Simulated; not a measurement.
# Si₂Mo: two normal modes frozen in, part 3 of 3

A grid of calculations on Si2Mo (I4/mmm, No. 139; 3 atoms in the cell), to see where the energy is lowest and how it rises around there.

DFT PBE, scalar-relativistic, plane waves, PAW.

## 12. Point (−0.161 Å, −0.079 Å)

input.yaml reads:

```yaml
crystal:
  lattice:
    - [-1.6084858705, 1.6084858705, 3.9366136217]
    - [1.6084858705, -1.6084858705, 3.9366136217]
    - [1.6084858705, 1.6084858705, -3.9366136217]
  atoms:
    - { symbol: Si, position: [0.3350971189, 0.2603995401, -0.0746975788] }
    - { symbol: Si, position: [0.6649028811, 0.639506326, -0.0253965551] }
    - { symbol: Mo, position: [0.0, 0.0292980068, 0.0292980068] }
basis:
  ecutwfc: 420
kpoints:
  mp_grid: { grid: [18, 18, 18] }
hamiltonian:
  xc: pbe
  pseudopotentials: { kind: paw, paw: { folder: soft_1 } }
scf:
  occupations: { method: gaussian, width: 0.15 }
output:
  forces: true
  stress: true
  eigenvalues: true
```

On the command line:

```sh
$ dft run input.yaml --threads 2 --pin off --max-ram 4096MiB --backend cpu --events-out ev --progress --plain --runs-dir out
```

Log, cut to the lines that bear on the results:

```text
[...]
SCF converged after 8 iterations
Free energy (F): -6228.792384 eV
[...]
E sigma→0 (E₀):  -6228.790933 eV
Entropy (-TS):   -0.002904 eV (-0.968 meV/atom)
Fermi energy:    15.706657 eV
[...]
--- Forces (eV/Å), atoms counted from 1 ---
  atom   1  Si     2.01908629     0.00000000    -0.62430755
  atom   2  Si     0.36243772     0.00000000    -0.00637118
  atom   3  Mo    -2.38152083     0.00000000     0.63067771
[...]
--- Stress (GPa, compression-positive) ---
        3.576888       0.000000      -0.970442
        0.000000       7.937032       0.000000
       -0.970442       0.000000       3.942712
  P = ⅓ Tr σ = 5.1522 GPa (51.522 kbar)
--- Band table (eV; the first three rows and the last of 1550) ---
  k-point 0: bands = ["-44.9680", "-19.1534", "-19.0656", "-19.0134", "2.3861", "9.4180", "12.1682", "12.5808", "12.9543", "13.4143", "15.9156", "18.0231", "18.8031", "19.3679", "19.5648"]
[...]
```

Wall time 44 s (2 threads of Arm Neoverse V2, shared host); peak memory 1.2 GiB.

That is 370 meV from the zero.

## 13. The run at (−0.107 Å, −0.040 Å)

input.yaml: that of step 12 with these lines changed.

```diff
@@ -6,5 +6,5 @@
   atoms:
-    - { symbol: Si, position: [0.3350971189, 0.2603995401, -0.0746975788] }
-    - { symbol: Si, position: [0.6649028811, 0.639506326, -0.0253965551] }
-    - { symbol: Mo, position: [0.0, 0.0292980068, 0.0292980068] }
+    - { symbol: Si, position: [0.3350971189, 0.2894019708, -0.0456951481] }
+    - { symbol: Si, position: [0.6649028811, 0.64388933, -0.0210135511] }
+    - { symbol: Mo, position: [0.0, 0.0195259387, 0.0195259387] }
 basis:
```

On the command line:

```sh
$ dft run input.yaml --threads 2 --pin off --max-ram 4096MiB --backend cpu --events-out ev --progress --plain --runs-dir out
```

Log, cut to the lines that bear on the results:

```text
[...]
SCF converged after 7 iterations
Free energy (F): -6229.010810 eV
[...]
E sigma→0 (E₀):  -6229.009389 eV
Entropy (-TS):   -0.002841 eV (-0.947 meV/atom)
Fermi energy:    15.707316 eV
[...]
--- Forces (eV/Å), atoms counted from 1 ---
  atom   1  Si     1.21165691     0.00000000    -0.25125413
  atom   2  Si     0.37469974     0.00000000     0.04139741
  atom   3  Mo    -1.58635296     0.00000000     0.20985671
[...]
--- Stress (GPa, compression-positive) ---
        1.617796       0.000000      -0.497525
        0.000000       3.274872       0.000000
       -0.497524       0.000000       1.611960
  P = ⅓ Tr σ = 2.1682 GPa (21.682 kbar)
--- Band table (eV; the first three rows and the last of 1550) ---
  k-point 0: bands = ["-44.9935", "-19.1505", "-19.0733", "-19.0527", "2.3979", "9.4194", "12.2392", "12.6554", "13.0642", "13.2661", "15.9944", "18.4323", "18.8563", "19.2991", "19.3707"]
[...]
```

It took 39 s on 2 threads of Arm Neoverse V2, shared host; peak memory 1.2 GiB.

That is 151 meV from the zero.

## 14. The run at (0.000 Å, −0.040 Å)

input.yaml: that of step 13 with these lines changed.

```diff
@@ -6,5 +6,5 @@
   atoms:
-    - { symbol: Si, position: [0.3350971189, 0.2894019708, -0.0456951481] }
-    - { symbol: Si, position: [0.6649028811, 0.64388933, -0.0210135511] }
-    - { symbol: Mo, position: [0.0, 0.0195259387, 0.0195259387] }
+    - { symbol: Si, position: [0.3350971189, 0.3227563204, -0.0123407985] }
+    - { symbol: Si, position: [0.6649028811, 0.6772436796, 0.0123407985] }
+    - { symbol: Mo, position: [0.0, 0.0, 0.0] }
 basis:
```

On the command line:

```sh
$ dft run input.yaml --threads 2 --pin off --max-ram 4096MiB --backend cpu --events-out ev --progress --plain --runs-dir out
```

Log, cut to the lines that bear on the results:

```text
[...]
SCF converged after 7 iterations
Free energy (F): -6229.145333 eV
[...]
E sigma→0 (E₀):  -6229.143981 eV
Entropy (-TS):   -0.002704 eV (-0.901 meV/atom)
Fermi energy:    15.720829 eV
[...]
--- Forces (eV/Å), atoms counted from 1 ---
  atom   1  Si     0.42061599     0.00000000     0.01259224
  atom   2  Si    -0.42061599     0.00000000    -0.01259224
  atom   3  Mo     0.00000000     0.00000000     0.00000000
[...]
--- Stress (GPa, compression-positive) ---
        0.118731       0.000000      -0.492507
        0.000000       0.319043      -0.000000
       -0.492506      -0.000000       0.179563
  P = ⅓ Tr σ = 0.2058 GPa (2.058 kbar)
--- Band table (eV; the first three rows and the last of 1550) ---
  k-point 0: bands = ["-45.0152", "-19.1591", "-19.0833", "-19.0756", "2.3978", "9.4125", "12.2980", "12.7276", "13.1245", "13.1469", "16.0824", "18.7123", "18.9287", "19.1963", "19.3135"]
[...]
```

It took 22 s on 2 threads of Arm Neoverse V2, shared host; peak memory 0.99 GiB.

That is 17 meV from the zero.

## 15. The run at (−0.107 Å, −0.079 Å)

input.yaml: that of step 14 with these lines changed.

```diff
@@ -6,5 +6,5 @@
   atoms:
-    - { symbol: Si, position: [0.3350971189, 0.3227563204, -0.0123407985] }
-    - { symbol: Si, position: [0.6649028811, 0.6772436796, 0.0123407985] }
-    - { symbol: Mo, position: [0.0, 0.0, 0.0] }
+    - { symbol: Si, position: [0.3350971189, 0.2770922575, -0.0580048614] }
+    - { symbol: Si, position: [0.6649028811, 0.6561990434, -0.0087038377] }
+    - { symbol: Mo, position: [0.0, 0.0195259387, 0.0195259387] }
 basis:
```

On the command line:

```sh
$ dft run input.yaml --threads 2 --pin off --max-ram 4096MiB --backend cpu --events-out ev --progress --plain --runs-dir out
```

Log, cut to the lines that bear on the results:

```text
[...]
SCF converged after 7 iterations
Free energy (F): -6228.961122 eV
[...]
E sigma→0 (E₀):  -6228.959679 eV
Entropy (-TS):   -0.002886 eV (-0.962 meV/atom)
Fermi energy:    15.715941 eV
[...]
--- Forces (eV/Å), atoms counted from 1 ---
  atom   1  Si     1.62761285     0.00000000    -0.31897359
  atom   2  Si    -0.04510487     0.00000000    -0.09923755
  atom   3  Mo    -1.58250566     0.00000000     0.41821124
[...]
--- Stress (GPa, compression-positive) ---
        1.912968       0.000000      -0.991549
        0.000000       4.227856       0.000000
       -0.991548       0.000000       2.128342
  P = ⅓ Tr σ = 2.7564 GPa (27.564 kbar)
--- Band table (eV; the first three rows and the last of 1550) ---
  k-point 0: bands = ["-44.9949", "-19.1659", "-19.0775", "-19.0405", "2.3866", "9.4122", "12.2293", "12.6523", "13.0272", "13.2870", "16.0064", "18.3204", "18.8307", "19.3576", "19.3731"]
[...]
```

Run time: 39 s. Hardware: 2 threads of Arm Neoverse V2, shared host; peak memory 1.2 GiB.

On the map this point reads 201 meV.

## 16. The map

16 points were computed, 33 more follow by symmetry. Energies in meV, from the relaxed high-symmetry cell:

```tsv
amplitude of mode 7 (320 cm⁻¹), largest displacement (Å) ↓, amplitude of mode 4 (267 cm⁻¹), largest displacement (Å) →	−0.161	−0.107	−0.054	0.000	0.054	0.107	0.161
0.119	452	284	184	150	184	284	452
0.079	370	201	100	67	100	201	370
0.040	320	151	50	17	50	151	320
0.000	304	135	34	0	34	135	304
−0.040	320	151	50	17	50	151	320
−0.079	370	201	100	67	100	201	370
−0.119	452	284	184	150	184	284	452
```

On the same grid, pressure (GPa):

```
amplitude of mode 7 (320 cm⁻¹), largest displacement (Å) ↓, amplitude of mode 4 (267 cm⁻¹), largest displacement (Å) →  −0.161  −0.107  −0.054  0.000  0.054  0.107  0.161
                                                                                                                 0.119     6.1     3.7     2.3    1.8    2.3    3.7    6.1
                                                                                                                 0.079     5.2     2.8     1.3    0.8    1.3    2.8    5.2
                                                                                                                 0.040     4.6     2.2     0.7    0.2    0.7    2.2    4.6
                                                                                                                 0.000     4.4     2.0     0.5    0.0    0.5    2.0    4.4
                                                                                                                −0.040     4.6     2.2     0.7    0.2    0.7    2.2    4.6
                                                                                                                −0.079     5.2     2.8     1.3    0.8    1.3    2.8    5.2
                                                                                                                −0.119     6.1     3.7     2.3    1.8    2.3    3.7    6.1
```

## 17. Summary of results

This closing draws on all 3 parts. Changes of volume or cell count from the first structure of part 1.

| quantity | value |
| --- | --- |
| relaxed cell (conventional) | a = 3.217 Å, b = 3.217 Å, c = 7.873 Å, α = 90.00°, β = 90.00°, γ = 90.00° |
| space group (0.01 Å) | I4/mmm (No. 139) |
| volume | 13.58 Å³/atom |
| lowest point | (0.000 Å, 0.000 Å), 0 meV |
| highest computed point | (−0.161 Å, −0.119 Å), 452 meV above the lowest |
| modes | 9 from 0 to 425 cm⁻¹ |
| pressure (GPa) | 0.0 at (0.000 Å, 0.000 Å) to 6.1 at (−0.161 Å, −0.119 Å); 0.0 at the lowest point |
| time for all points | 8.8 min on 2 threads, shared host |
| step 8, run with mp_grid.grid [6, 6, 6], mp_grid.shift [0.5, 0.5, 0.5], chi_scale 0.1, ecutwfc left out (against step 7) | -0.1 meV/atom |

The cell grew by 1.2 % in volume on relaxing. PBE usually gives cells somewhat too large. Measured lattice constant a of Si2Mo: 3.20519 Å (powder; “Giant magnetoresistance, Fermi surface topology, Shoenberg effect and vanishing quantum oscillations in type-II Dirac semimetal candidates MoSi2 and WSi2”, 2022, arxiv:2202.05362). This calculation gives 3.217 Å (+0.4 %). Against the measured lattice constant c of Si2Mo, 7.84461 Å (powder; “Giant magnetoresistance, Fermi surface topology, Shoenberg effect and vanishing quantum oscillations in type-II Dirac semimetal candidates MoSi2 and WSi2”, 2022, arxiv:2202.05362), the calculated 7.873 Å is off by +0.4 %. That is the cell relaxed with PBE, without thermal expansion or zero-point motion. The cell is stable against its own zone-centre modes, which says nothing of other wave vectors. The lowest computed point is at (0.000 Å, 0.000 Å), which is the relaxed high-symmetry cell itself. The grid shows no well of another kind. The highest computed point, (−0.161 Å, −0.119 Å), lies 452 meV above the lowest. Round the minimum the two coordinates are nearly uncoupled.
